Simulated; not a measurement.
# NaCu: a trial structure relaxed

The task: take a trial cell of NaCu to zero force and stress.

Computed with an electronic-structure code (DFT PBE, scalar-relativistic, plane waves, PAW, unless a step's input says otherwise).

## 1. Starting point

Symmetry: P4/mmm, No. 123, tetragonal system. Conventional cell: a = 2.942 Å, b = 2.942 Å, c = 4.041 Å, α = 90.00°, β = 90.00°, γ = 90.00°. Na (site symmetry 4/mmm) is surrounded by 8 Cu at 2.90 Å and 4 Na at 2.94 Å. Cu (site symmetry 4/mmm) has 8 Na at 2.90 Å and 4 Cu at 2.94 Å as nearest neighbours.

Coordinates:

```xyz
2
Lattice="2.9422 0.0000 0.0000 0.0000 2.9422 0.0000 0.0000 0.0000 4.0409" Properties=species:S:1:pos:R:3 pbc="T T T"
Na    0.0000    0.0000    0.0000
Cu    1.4711    1.4711    2.0205
```

The cell is invented: species swapped into a database cell of TiPd (P4/mmm, No. 123), with Na on the Ti sites and Cu on the Pd sites. Its size is a rough estimate.

## 2. The guess as it stands, on a coarse mesh

The input, input.yaml:

```yaml
crystal:
  lattice:
    - [2.94223675, 0.0, 0.0]
    - [0.0, 2.94223675, 0.0]
    - [0.0, 0.0, 4.04091276]
  atoms:
    - { symbol: Na, position: [0.0, 0.0, 0.0] }
    - { symbol: Cu, position: [0.5, 0.5, 0.5] }
basis:
  ecutwfc: 420
kpoints:
  mp_grid: { grid: [6, 6, 4] }
hamiltonian:
  xc: pbe
scf:
  occupations: { method: gaussian, width: 0.1 }
  lower_state_search: "off"
output:
  forces: true
  stress: true
  eigenvalues: true
```

Run with:

```console
> dft run input.yaml --threads 1 --pin off --max-ram 2048MiB --backend cpu --events-out ev --progress --plain --runs-dir out
```

What it wrote, shortened:

```text
Warning: RAYON_NUM_THREADS=1 ignored (pool sized by the plan → 1); use --threads N
[...]
Pseudopotentials: kind: paw
Pseudopotential: Na, paw, valence charge 9, recommended cutoff 420 eV (normal), Na.paw
Pseudopotential: Cu, paw, valence charge 19, recommended cutoff 420 eV (normal), Cu.paw
Functional definition: PBE
[...]
Crystal: 2 atoms, lattice volume = 34.981 Å³
Basis set: ecut = 420 eV, 673 PW (Γ), exchange–correlation on 40×40×60 points (8 copies of the dense FFT grid, shifted against one another)
Bands: 18, of which v1, the nominal top of the filled ones, is band 14 counted from 1 (13 counted from 0)
Symmetry: 16 space group operations
Space group: P4/mmm (ITA 123), of the structure as read, at distance tolerance 3.3e-5 Å
k-points: 30 of 144
[...]
SCF iter   1: F=—  HF=-8110.776271 eV  |F-HF|=—  |Δ(HF+E_count)|=         —  Δρ=1.14e-3  dr2=6.55e-4  ethr=1.77e-3  ⟨swp⟩=5.8  Hψ=2331  notcnv=0
[...]
SCF iter   6: F=-8110.776200 eV  HF=-8110.776200 eV  |F-HF|=1.30e-9  |Δ(HF+E_count)|=   2.78e-8  Δρ=2.60e-6  dr2=1.54e-9  ethr=3.57e-10  ⟨swp⟩=4.6  Hψ=1828  notcnv=0
[...]
SCF converged after 6 iterations
Free energy (F): -8110.776200 eV
[...]
E sigma→0 (E₀):  -8110.775174 eV
Entropy (-TS):   -0.002052 eV (-1.026 meV/atom)
Fermi energy:    8.109127 eV
[...]
--- Forces (eV/Å), atoms counted from 1 ---
  atom   1  Na    -0.00000000     0.00000000     0.00000000
  atom   2  Cu     0.00000000     0.00000000     0.00000000
[...]
--- Stress (GPa, compression-positive) ---
        2.878023       0.000000       0.000000
        0.000000       2.878023       0.000000
        0.000000       0.000000       3.927712
  P = ⅓ Tr σ = 3.2279 GPa (32.279 kbar)
--- Band table (eV; the first three rows and the last of 30) ---
  k-point 0: bands = ["-104.1278", "-61.5710", "-61.4835", "-61.4835", "-44.0725", "-15.9695", "-15.9381", "-15.9381", "1.9516", "5.1420", "5.1684", "5.8935", "5.8935", "6.1609", "10.7775", "13.2868", "18.7556", "18.7556"]
[...]
```

Wall time 0.92 s (1 thread of Arm Neoverse V2, shared host); peak memory 0.28 GiB.

From the probe: pressure 3.2 GPa, largest force 0.00 eV/Å, gap on this mesh none (metal). The coarse relaxation is skipped.

## 3. Full relaxation

Edit input.yaml of step 2 so:

```diff
@@ -11,3 +11,3 @@
 kpoints:
-  mp_grid: { grid: [6, 6, 4] }
+  mp_grid: { grid: [18, 18, 14] }
 hamiltonian:
@@ -16,3 +16,2 @@
   occupations: { method: gaussian, width: 0.1 }
-  lower_state_search: "off"
 output:
@@ -21 +20,10 @@
   eigenvalues: true
+  write_density: true
+  write_potential: true
+  elf: true
+  volumetric_format: npy
+relax:
+  adjacent_minimum: "off"
+  f_tol: 0.01
+  max_steps: 80
+  cell: { stress_tol: 0.05 }
```

Run with:

```console
> dft run input.yaml --threads 1 --pin off --max-ram 2048MiB --backend cpu --events-out ev --progress --plain --runs-dir out
```

What it wrote:

```text
Warning: RAYON_NUM_THREADS=1 ignored (pool sized by the plan → 1); use --threads N
Engine: dft, aarch64-unknown-linux-gnu
[... 4 set-up lines as earlier in the session ...]
  parameter kappa = 0.804
  parameter beta = 0.06672455060314922
  exchange = pbe_x(kappa = kappa, mu = beta*pi^2/3)
  correlation = pbe_c(beta = beta)
Crystal: 2 atoms, lattice volume = 34.981 Å³
Basis set: ecut = 420 eV, 673 PW (Γ), exchange–correlation on 40×40×60 points (8 copies of the dense FFT grid, shifted against one another)
Bands: 18, of which v1, the nominal top of the filled ones, is band 14 counted from 1 (13 counted from 0)
[... 2 set-up lines as earlier in the session ...]
k-points: 440 of 4536
Non-local potential: Na, projectors of the file, l = 0: 3, l = 1: 2, l = 2: 1
Non-local potential: Cu, projectors of the file, l = 0: 3, l = 1: 2, l = 2: 3, l = 3: 1
PAW form: soft (Blöchl's): semilocal exchange-correlation on the pseudo side does not see the compensation charge
PAW one-centre angular grid: Na, 110 points (default); XC on 64 Gauss nodes
PAW one-centre angular grid: Cu, 590 points (default); XC on 64 Gauss nodes
Initial density: superposition of atomic densities (neutral atoms: chi_scale 0, normalization atom), corrected by the library's trained network
Initial wavefunctions: pseudopotential atomic-orbital guess
Functional: x = pbe(κ = 0.804, μ = 0.2195149727645171), c = pbe(β = 0.06672455060314922)
SCF iter   1: F=—  HF=-8110.815517 eV  |F-HF|=—  |Δ(HF+E_count)|=         —  Δρ=1.72e-3  dr2=1.20e-3  ethr=1.77e-3  ⟨swp⟩=5.8  Hψ=34407  notcnv=0
preconditioner: auto → none  [metal: Δε(μ)=0.010 eV  Ē_g=15.554 eV  σ=0.100 eV  W_gap=0.06  n_scr=6 (ndim 8)  ℏωp=26.6 eV  f_vac=0.000  D(μ)=0.55/eV (n_scr^D=2)  sad-step TF]
SCF iter   2: F=—  HF=-8110.815492 eV  |F-HF|=—  |Δ(HF+E_count)|=   2.49e-5  Δρ=1.19e-3  dr2=7.13e-4  ethr=4.29e-6  ⟨swp⟩=2.1  Hψ=15494  notcnv=0
SCF iter   3: F=—  HF=-8110.815299 eV  |F-HF|=—  |Δ(HF+E_count)|=   1.93e-4  Δρ=4.13e-4  dr2=3.53e-5  ethr=2.55e-6  ⟨swp⟩=2.2  Hψ=10261  notcnv=0
SCF iter   4: F=—  HF=-8110.815294 eV  |F-HF|=—  |Δ(HF+E_count)|=   5.00e-6  Δρ=2.25e-4  dr2=1.01e-5  ethr=1.26e-7  ⟨swp⟩=2.0  Hψ=13606  notcnv=0
SCF iter   5: F=—  HF=-8110.815291 eV  |F-HF|=—  |Δ(HF+E_count)|=   2.51e-6  Δρ=5.08e-5  dr2=5.61e-7  ethr=3.62e-8  ⟨swp⟩=2.0  Hψ=10159  notcnv=0
SCF iter   6: F=-8110.815291 eV  HF=-8110.815291 eV  |F-HF|=4.87e-8  |Δ(HF+E_count)|=   1.19e-7  Δρ=1.46e-5  dr2=4.61e-8  ethr=3.57e-10  ⟨swp⟩=8.6  Hψ=49403  notcnv=0
SCF 1 converged in 6 iterations: F = -8110.815291 eV  dr2 = 4.61e-8
  Residual-converged pass: ⟨swp⟩=1.1  Hψ=9708  notcnv=0  max |occ|·‖R‖ = 7.1e-9 eV (tolerance 1.0e-8 eV)  dr2=4.61e-8  dr2_onsite=1.90e-8  max |Δocc| = 6.9e-11
relax step   1: F+E_penalty+E_count = -8110.81529092 eV  Δ(F+E_penalty+E_count) = +0.000e0 eV  max|allowed force component| = 2.033e-28 eV/Å  Δτ_max = 0.0000 Å  P = +3.016 GPa  Ω = 34.981 Å³  (6 SCF iters, dr2 threshold 1.00e-7 eV, accepted)
Crystal: 2 atoms, lattice volume = 37.063 Å³
Basis set: ecut = 420 eV, 699 PW (Γ), exchange–correlation on 40×40×60 points (8 copies of the dense FFT grid, shifted against one another)
Initial density: handed on by an earlier stage of this run
Initial wavefunctions: those handed on with the density
iter 1 solved again at ethr=2.12e-4 eV; its pass at ethr=3.10e-3 eV (dr2=5.95e-2 eV) is discarded
SCF iter   1: F=—  HF=-8110.862557 eV  |F-HF|=—  |Δ(HF+E_count)|=         —  Δρ=1.40e-2  dr2=6.03e-2  ethr=2.12e-4  ⟨swp⟩=1.1  Hψ=44962  notcnv=0
preconditioner: auto → Kerker (q_TF=auto, 2.604 Å⁻¹)  [metal: Δε(μ)=0.021 eV  Ē_g=15.365 eV  σ=0.100 eV  W_gap=0.12  n_scr=14 (ndim 8)  ℏωp=25.9 eV  f_vac=0.000  D(μ)=0.60/eV (n_scr^D=2)]
SCF iter   2: F=—  HF=-8110.859714 eV  |F-HF|=—  |Δ(HF+E_count)|=   2.84e-3  Δρ=1.18e-2  dr2=2.23e-2  ethr=2.12e-4  ⟨swp⟩=2.0  Hψ=12177  notcnv=0
SCF iter   3: F=—  HF=-8110.852288 eV  |F-HF|=—  |Δ(HF+E_count)|=   7.43e-3  Δρ=2.28e-3  dr2=3.05e-3  ethr=7.96e-5  ⟨swp⟩=2.0  Hψ=14540  notcnv=0
SCF iter   4: F=—  HF=-8110.851503 eV  |F-HF|=—  |Δ(HF+E_count)|=   7.85e-4  Δρ=8.04e-4  dr2=2.06e-4  ethr=1.09e-5  ⟨swp⟩=2.0  Hψ=10516  notcnv=0
SCF iter   5: F=—  HF=-8110.851606 eV  |F-HF|=—  |Δ(HF+E_count)|=   1.03e-4  Δρ=6.46e-4  dr2=1.75e-4  ethr=7.35e-7  ⟨swp⟩=2.0  Hψ=10951  notcnv=0
SCF iter   6: F=—  HF=-8110.851566 eV  |F-HF|=—  |Δ(HF+E_count)|=   4.02e-5  Δρ=2.05e-4  dr2=2.25e-5  ethr=6.25e-7  ⟨swp⟩=1.0  Hψ=7944  notcnv=0
SCF iter   7: F=—  HF=-8110.851562 eV  |F-HF|=—  |Δ(HF+E_count)|=   3.48e-6  Δρ=8.18e-5  dr2=2.11e-6  ethr=8.02e-8  ⟨swp⟩=2.1  Hψ=10072  notcnv=0
SCF iter   8: F=-8110.851562 eV  HF=-8110.851562 eV  |F-HF|=2.63e-8  |Δ(HF+E_count)|=   3.99e-7  Δρ=1.73e-5  dr2=1.26e-7  ethr=7.14e-10  ⟨swp⟩=6.2  Hψ=52692  notcnv=0
SCF 2 converged in 8 iterations: F = -8110.851562 eV  dr2 = 1.26e-7
relax step   2: F+E_penalty+E_count = -8110.85156184 eV  Δ(F+E_penalty+E_count) = -3.627e-2 eV  max|allowed force component| = 1.276e-28 eV/Å  Δτ_max = 0.0000 Å  P = +0.612 GPa  Ω = 37.063 Å³  energy of the carried Pulay correction = -4.190e-4 eV  (8 SCF iters, dr2 threshold 2.00e-7 eV, accepted)
Crystal: 2 atoms, lattice volume = 37.867 Å³
Basis set: ecut = 420 eV, 707 PW (Γ), exchange–correlation on 40×40×60 points (8 copies of the dense FFT grid, shifted against one another)
iter 1 solved again at ethr=1.86e-5 eV; its pass at ethr=3.10e-3 eV (dr2=5.20e-3 eV) is discarded
SCF iter   1: F=—  HF=-8110.861568 eV  |F-HF|=—  |Δ(HF+E_count)|=         —  Δρ=4.23e-3  dr2=5.32e-3  ethr=1.86e-5  ⟨swp⟩=2.0  Hψ=50313  notcnv=0
preconditioner: auto → Kerker (q_TF=auto, 2.594 Å⁻¹)  [metal: Δε(μ)=0.006 eV  Ē_g=15.231 eV  σ=0.100 eV  W_gap=0.03  n_scr=14 (ndim 8)  ℏωp=25.6 eV  f_vac=0.000  D(μ)=0.66/eV (n_scr^D=2)]
SCF iter   2: F=—  HF=-8110.860814 eV  |F-HF|=—  |Δ(HF+E_count)|=   7.54e-4  Δρ=1.06e-3  dr2=4.75e-4  ethr=1.86e-5  ⟨swp⟩=2.0  Hψ=9605  notcnv=0
SCF iter   3: F=—  HF=-8110.860678 eV  |F-HF|=—  |Δ(HF+E_count)|=   1.36e-4  Δρ=6.92e-4  dr2=2.49e-4  ethr=1.70e-6  ⟨swp⟩=2.0  Hψ=9733  notcnv=0
SCF iter   4: F=—  HF=-8110.860644 eV  |F-HF|=—  |Δ(HF+E_count)|=   3.46e-5  Δρ=1.82e-4  dr2=2.43e-5  ethr=8.91e-7  ⟨swp⟩=2.0  Hψ=9453  notcnv=0
SCF iter   5: F=—  HF=-8110.860639 eV  |F-HF|=—  |Δ(HF+E_count)|=   4.48e-6  Δρ=6.26e-5  dr2=2.88e-6  ethr=8.67e-8  ⟨swp⟩=2.2  Hψ=10404  notcnv=0
SCF iter   6: F=—  HF=-8110.860639 eV  |F-HF|=—  |Δ(HF+E_count)|=   5.06e-7  Δρ=3.29e-5  dr2=9.01e-7  ethr=1.03e-8  ⟨swp⟩=2.6  Hψ=12496  notcnv=0
SCF iter   7: F=-8110.860638 eV  HF=-8110.860639 eV  |F-HF|=7.32e-8  |Δ(HF+E_count)|=   2.03e-7  Δρ=1.33e-5  dr2=5.41e-8  ethr=7.14e-10  ⟨swp⟩=6.4  Hψ=52536  notcnv=0
SCF 3 converged in 7 iterations: F = -8110.860638 eV  dr2 = 5.41e-8
relax step   3: F+E_penalty+E_count = -8110.86063848 eV  Δ(F+E_penalty+E_count) = -9.077e-3 eV  max|allowed force component| = 4.316e-28 eV/Å  Δτ_max = 0.0000 Å  P = -0.362 GPa  Ω = 37.867 Å³  energy of the carried Pulay correction = -5.712e-4 eV  (7 SCF iters, dr2 threshold 2.00e-7 eV, accepted)
[... from here on, the SCF cycles and remarks between the steps are left out ...]
relax step   4: F+E_penalty+E_count = -8110.86703857 eV  Δ(F+E_penalty+E_count) = -6.400e-3 eV  max|allowed force component| = 8.722e-29 eV/Å  Δτ_max = 0.0000 Å  P = -0.807 GPa  Ω = 37.862 Å³  energy of the carried Pulay correction = -5.642e-4 eV  (6 SCF iters, dr2 threshold 2.00e-7 eV, accepted)
relax step   5: F+E_penalty+E_count = -8110.86738062 eV  Δ(F+E_penalty+E_count) = -3.421e-4 eV  max|allowed force component| = 9.466e-30 eV/Å  Δτ_max = 0.0000 Å  P = -0.925 GPa  Ω = 36.785 Å³  energy of the carried Pulay correction = -3.417e-4 eV  (6 SCF iters, dr2 threshold 2.00e-7 eV, accepted)
relax step   6: F+E_penalty+E_count = -8110.87127982 eV  Δ(F+E_penalty+E_count) = -3.899e-3 eV  max|allowed force component| = 4.033e-28 eV/Å  Δτ_max = 0.0000 Å  P = +0.794 GPa  Ω = 35.403 Å³  energy of the carried Pulay correction = -6.476e-5 eV  (6 SCF iters, dr2 threshold 2.00e-7 eV, accepted)
relax step   7: F+E_penalty+E_count = -8110.87341891 eV  Δ(F+E_penalty+E_count) = -2.139e-3 eV  max|allowed force component| = 9.442e-30 eV/Å  Δτ_max = 0.0000 Å  P = +0.048 GPa  Ω = 36.263 Å³  energy of the carried Pulay correction = -2.420e-4 eV  (6 SCF iters, dr2 threshold 2.00e-7 eV, accepted)
relax step   8: F+E_penalty+E_count = -8110.87343286 eV  Δ(F+E_penalty+E_count) = -1.395e-5 eV  max|allowed force component| = 2.544e-29 eV/Å  Δτ_max = 0.0000 Å  P = +0.005 GPa  Ω = 36.348 Å³  energy of the carried Pulay correction = -2.596e-4 eV  (6 SCF iters, dr2 threshold 1.36e-8 eV, accepted)
relax step   9: F+E_penalty+E_count = -8110.87636890 eV  Δ(F+E_penalty+E_count) = -2.936e-3 eV  max|allowed force component| = 2.544e-29 eV/Å  Δτ_max = 0.0000 Å  P = +0.213 GPa  Ω = 36.348 Å³  stress off target by 5.60e-1 GPa  SCF on the basis re-selected at this cell (its energy is not comparable with the rows above)  (8 SCF iters)
relax step  10: F+E_penalty+E_count = -8110.87703148 eV  Δ(F+E_penalty+E_count) = -6.626e-4 eV  max|allowed force component| = 2.495e-29 eV/Å  Δτ_max = 0.0000 Å  P = +0.062 GPa  Ω = 36.411 Å³  energy of the carried Pulay correction = -1.350e-5 eV  (6 SCF iters, dr2 threshold 2.00e-7 eV, accepted)
relax step  11: F+E_penalty+E_count = -8110.87708986 eV  Δ(F+E_penalty+E_count) = -5.838e-5 eV  max|allowed force component| = 1.233e-32 eV/Å  Δτ_max = 0.0000 Å  P = +0.002 GPa  Ω = 36.434 Å³  energy of the carried Pulay correction = -1.875e-5 eV  (6 SCF iters, accepted)
iter 1 solved again at ethr=3.54e-9 eV; its pass at ethr=3.10e-3 eV (dr2=9.91e-7 eV) is discarded
SCF iter   1: F=—  HF=-8110.876805 eV  |F-HF|=—  |Δ(HF+E_count)|=         —  Δρ=2.87e-4  dr2=6.60e-7  ethr=3.54e-9  ⟨swp⟩=4.0  Hψ=59405  notcnv=0
preconditioner: auto → none  [metal: Δε(μ)=0.015 eV  Ē_g=15.447 eV  σ=0.100 eV  W_gap=0.09  n_scr=6 (ndim 8)  ℏωp=26.1 eV  f_vac=0.000  D(μ)=0.59/eV (n_scr^D=2)]
SCF iter   2: F=—  HF=-8110.877029 eV  |F-HF|=—  |Δ(HF+E_count)|=   2.24e-4  Δρ=1.44e-4  dr2=1.61e-7  ethr=2.36e-9  ⟨swp⟩=2.0  Hψ=10600  notcnv=0
SCF iter   3: F=—  HF=-8110.877103 eV  |F-HF|=—  |Δ(HF+E_count)|=   7.38e-5  Δρ=1.06e-5  dr2=4.09e-9  ethr=5.75e-10  ⟨swp⟩=2.2  Hψ=10902  notcnv=0
SCF iter   4: F=—  HF=-8110.877103 eV  |F-HF|=—  |Δ(HF+E_count)|=   3.87e-7  Δρ=1.61e-6  dr2=5.59e-10  ethr=1.46e-11  ⟨swp⟩=2.0  Hψ=11243  notcnv=0
SCF iter   5: F=—  HF=-8110.877103 eV  |F-HF|=—  |Δ(HF+E_count)|=  5.18e-10  Δρ=3.11e-7  dr2=4.19e-11  ethr=2.00e-12  ⟨swp⟩=2.0  Hψ=10714  notcnv=0
SCF iter   6: F=-8110.877103 eV  HF=-8110.877103 eV  |F-HF|=2.73e-12  |Δ(HF+E_count)|=  4.55e-12  Δρ=4.54e-8  dr2=2.58e-13  ethr=1.00e-12  ⟨swp⟩=5.0  Hψ=32490  notcnv=0
SCF 12 converged in 6 iterations: F = -8110.877103 eV  dr2 = 2.58e-13
relax step  12: F+E_penalty+E_count = -8110.87710341 eV  Δ(F+E_penalty+E_count) = -1.355e-5 eV  max|allowed force component| = 9.472e-30 eV/Å  Δτ_max = 0.0000 Å  P = +0.001 GPa  Ω = 36.434 Å³  stress off target by 2.32e-3 GPa  SCF on the basis re-selected at this cell (its energy is not comparable with the rows above)  (6 SCF iters)
basis re-selected at this cell: Δ(F+E_penalty+E_count) = -1.355e-5 eV, ΔP = -0.002 GPa vs the last step (what re-selecting the basis moved, of the pressure what is left beyond the Pulay correction that the steps carried, after the strain that the cell walked since its last selection, with what the two solves' SCF thresholds leave and, on support functions, any second-order correction that the steps lacked; it is no measure of the basis error at this ecutwfc). This SCF's stress stands 2.32e-3 GPa from its target on what of the cell is left free (relax.cell.stress_tol is 5.00e-2 GPa) and its largest allowed force component is 9.47e-30 eV/Å (relax.f_tol is 1.00e-2 eV/Å): within both
SCF converged after 6 iterations
Free energy (F): -8110.877103 eV
Harris-Foulkes:  -8110.877103 eV  (|F-HF|=2.73e-12)
Internal energy: -8110.874167 eV  (E = F + TS)
E sigma→0 (E₀):  -8110.875635 eV
Entropy (-TS):   -0.002937 eV (-1.468 meV/atom)
Fermi energy:    7.662697 eV
--- Per-component energies (eV) ---
  E_band       = -707.157338
  E_kinetic    = 420.688145
  E_local      = -6471.058576  (includes V_loc(G=0)·N_el)
  E_nonlocal   = 509.925005
  E_hartree    = 2748.512699
  E_xc         = -126.860596
  E_vxc        = -163.330626  (∫ρ·V_xc dr)
  E_paw        = -1930.721547  (= ΣΔE_a)
  E_vpaw       = -500.406950  (= ΣTr[D̂ρ^β])
  E_aug_tail   = 0.000262  (compensation charges beyond the density's cutoff)
  E_ewald      = -3261.359558
  E_smearing   = -0.002937  (= −TS)
  E_closure    = 0.000000  (closes the sum)
  Σ components = -8110.877103   (vs F -8110.877103, Δ=0.00e0)
--- Forces (eV/Å), atoms counted from 1 ---
  atom   1  Na     0.00000000     0.00000000     0.00000000
  atom   2  Cu    -0.00000000     0.00000000     0.00000000
  max |Σ_I F_I| component: 1.89e-29 eV/Å
--- Stress (GPa, compression-positive) ---
       -0.000230       0.000000       0.000000
        0.000000      -0.000230       0.000000
        0.000000       0.000000       0.002325
  P = ⅓ Tr σ = 0.0006 GPa (0.006 kbar)
--- Band table (eV; the first three rows and the last of 440) ---
  k-point 0: bands = ["-104.4784", "-61.9096", "-61.8291", "-61.8291", "-44.8338", "-16.7025", "-16.6685", "-16.6685", "1.6408", "4.7489", "4.7580", "5.6403", "5.6403", "5.9426", "8.6283", "10.8196", "19.8600", "20.0706"]
  k-point 1: bands = ["-104.4784", "-61.9096", "-61.8291", "-61.8291", "-44.8338", "-16.7028", "-16.6685", "-16.6685", "1.6736", "4.7494", "4.7583", "5.6402", "5.6402", "5.9427", "8.2864", "11.2248", "19.8732", "20.0908"]
  k-point 2: bands = ["-104.4784", "-61.9096", "-61.8291", "-61.8291", "-44.8338", "-16.7034", "-16.6685", "-16.6685", "1.7705", "4.7509", "4.7592", "5.6397", "5.6397", "5.9427", "7.6135", "12.0886", "19.9110", "20.1496"]
  k-point 439: bands = ["-104.4763", "-61.9069", "-61.8447", "-61.8447", "-44.7861", "-16.8911", "-16.8911", "-16.6358", "4.6886", "5.0718", "5.0718", "5.5305", "6.2119", "11.2577", "11.2577", "11.7357", "13.1055", "14.7516"]
--- Relaxed structure (10 steps of the walk, 10 accepted, 2 SCFs on fresh bases) ---
  F+E_penalty+E_count = -8110.87710341 eV   max|allowed force component| = 9.472e-30 eV/Å   (the final SCF, on the basis selected at the relaxed cell)
  cell:  # Å, volume = 36.4345 Å³
    - [2.815746131074117, 4.764740211705061e-34, 0.0]
    - [1.5160537037243374e-33, 2.815746131074117, 0.0]
    - [0.0, 0.0, 4.59542354738377]
  atoms:
    - { symbol: Na, position: [4.479943109486506e-34, -1.3911527401464125e-34, 0.0] }
    - { symbol: Cu, position: [0.5, 0.5, 0.49999999999999994] }
```

Wall time 2.5 min (1 thread of Arm Neoverse V2, shared host); peak memory 0.51 GiB.

Relaxation path:

| step | energy from step 1 (eV/cell) | largest force component (eV/Å) | pressure (GPa) | volume (Å³) |
| --- | --- | --- | --- | --- |
| 1 | 0.0000 | 0.0000 | 3.02 | 34.98 |
| 2 | -0.0363 | 0.0000 | 0.61 | 37.06 |
| 3 | -0.0453 | 0.0000 | -0.36 | 37.87 |
| 4 | -0.0517 | 0.0000 | -0.81 | 37.86 |
| 5 | -0.0521 | 0.0000 | -0.92 | 36.79 |
| 6 | -0.0560 | 0.0000 | 0.79 | 35.40 |
| 7 | -0.0581 | 0.0000 | 0.05 | 36.26 |
| 8 | -0.0581 | 0.0000 | 0.01 | 36.35 |
| 9 | -0.0611 | 0.0000 | 0.21 | 36.35 |
| 10 | -0.0617 | 0.0000 | 0.06 | 36.41 |
| 11 | -0.0618 | 0.0000 | 0.00 | 36.43 |
| 12 | -0.0618 | 0.0000 | 0.00 | 36.43 |

Step 1 is the start. Steps 9, 12 each repeat the geometry before them on a plane-wave basis chosen anew, so the energy can jump there without any move.

|  | before | after | change |
| --- | --- | --- | --- |
| a (Å) | 2.942 | 2.816 | -4.3 % |
| b (Å) | 2.942 | 2.816 | -4.3 % |
| c (Å) | 4.041 | 4.595 | +13.7 % |
| volume (Å³/atom) | 17.49 | 18.22 | +4.2 % |
| shortest distance (Å) | 2.900 | 2.816 | -2.9 % |
| space group (0.01 Å) | P4/mmm | P4/mmm | same |

The run keeps the 16 symmetry operations of the start, so it could not have lowered the symmetry.

Density in a lattice plane of the grid's cell (edges 2.82 and 4.60 Å, at 0.500 of the third edge), which holds Cu.

Ten even steps from ' ' (0.03 e/Å³) to '@' (53.56 e/Å³):
```
                            
                            
                            
                            
                            
                            
                            
            ..::..          
          ::==**==::        
          ::##@@##::        
          ::==**==::        
            ..::..          
                            
                            
                            
                            
                            
                            
                            
                            
```
Columns run along the first of these edges and rows up along the second, over one cell in 14 and 20 even steps from the bottom left corner. Atoms in the plane (fractional): Cu at (0.50, 0.50).

ELF in the same plane.

Ten even steps from '0' (0.04) to '9' (0.88):
```
00011233321100
00112333332110
11223333333221
22233333333322
33322222222233
33221111111223
32211122211122
32111234321112
22112478742112
22112589852112
22112478742112
32111234321112
32211122211122
33221111111223
33322222222233
22233333333322
11223333333221
00112333332110
00011233321100
00001233321000
```
Columns run along the first of these edges and rows up along the second, over one cell in 14 and 20 even steps from the bottom left corner. Atoms in the plane (fractional): Cu at (0.50, 0.50).

Both are smooth fields of the valence electrons: close to the nuclei they are not physical.

(Continued in part 2 of 2.)
